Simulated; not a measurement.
## TiNbB2: density of states with PBEsol

Crystal: TiNbB2.

```
CELL_PARAMETERS angstrom
3.10046 0.00000 0.00000
0.00000 1.64839 4.33210
0.00000 -1.64839 4.33210
ATOMIC_POSITIONS crystal
Nb 0.50000 0.85360 0.85360
Ti 0.00000 0.14451 0.14451
B 0.00000 0.44347 0.44347
B 0.50000 0.55841 0.55841
```

The cell comes from a database or a generator and needn't be the stable form of this composition.

| Quantity | Value |
| --- | --- |
| Program | unnamed code |
| Task | density of states |
| Functional | PBEsol |
| Potentials or basis | built-in PAW |
| Cutoff | 420 eV (not typed: the program's choice for these potentials) |
| k mesh | 8 × 8 × 8 |
| Occupations | fermi-dirac, width 0.05 eV |
| Spin | no spin polarisation |

The pressure is -5.9 GPa, the largest force is 0.129 eV/Å and the band gap on the k mesh is none (metal or under the smearing width). The density of states at the Fermi level is 1.86 states/eV per cell.

Forces in eV/Å, atoms in the order of the input:
```
Nb   0.000  0.000  0.129
Ti   0.000  0.000 -0.066
B    0.000  0.000 -0.041
B    0.000  0.000 -0.022
```

Stress tensor (GPa, compression positive):
```
-5.27  0.00  0.00
 0.00 -6.59  0.00
 0.00  0.00 -5.98
```

Levels at points of the mesh, in eV from the Fermi level:
```tsv
k point	band 12	band 13	band 14	band 15	band 16	band 17	band 18	band 19	band 20	band 21
(0.00, 0.00, 0.00)	-2.54	-2.15	-1.97	0.01	0.96	1.52	2.01	2.74	2.87	3.71
(0.00, 0.00, -0.50)	-3.14	-2.93	-1.60	-0.03	0.07	1.46	2.17	2.69	3.03	3.49
(0.00, -0.50, -0.50)	-2.40	-2.40	-2.24	-0.50	1.57	2.06	2.50	2.85	3.34	3.44
(-0.50, 0.00, 0.00)	-2.76	-2.62	-2.24	-1.38	-0.77	3.20	3.47	3.48	4.10	4.22
(-0.50, 0.00, -0.50)	-3.48	-3.07	-2.29	-0.63	-0.38	3.05	3.62	3.64	4.40	5.48
(-0.50, -0.50, -0.50)	-3.05	-1.92	-0.99	-0.64	-0.16	0.87	1.14	1.84	1.86	3.66
```

States per cell in windows of 1 eV (zero at the Fermi level; states under -8 eV left out):
```
from (eV)  total
     -8.0   0.41
     -7.0   0.49
     -6.0   1.20
     -5.0   1.06
     -4.0   2.01
     -3.0   2.67
     -2.0   2.55
     -1.0   2.69
      0.0   1.09
      1.0   1.74
      2.0   2.78
      3.0   3.99
      4.0   1.74
      5.0   2.14
      6.0   1.94
      7.0   1.81
```

It took 16 s on 2 threads of AMD EPYC 7R43 64-Core Processor (Zen 3), on a shared host, peak memory 0.48 GiB.

Caveat: the PAW data sets come from PBE, with cores solved anew for the run's functional, which leaves a small shift of forces and pressure.
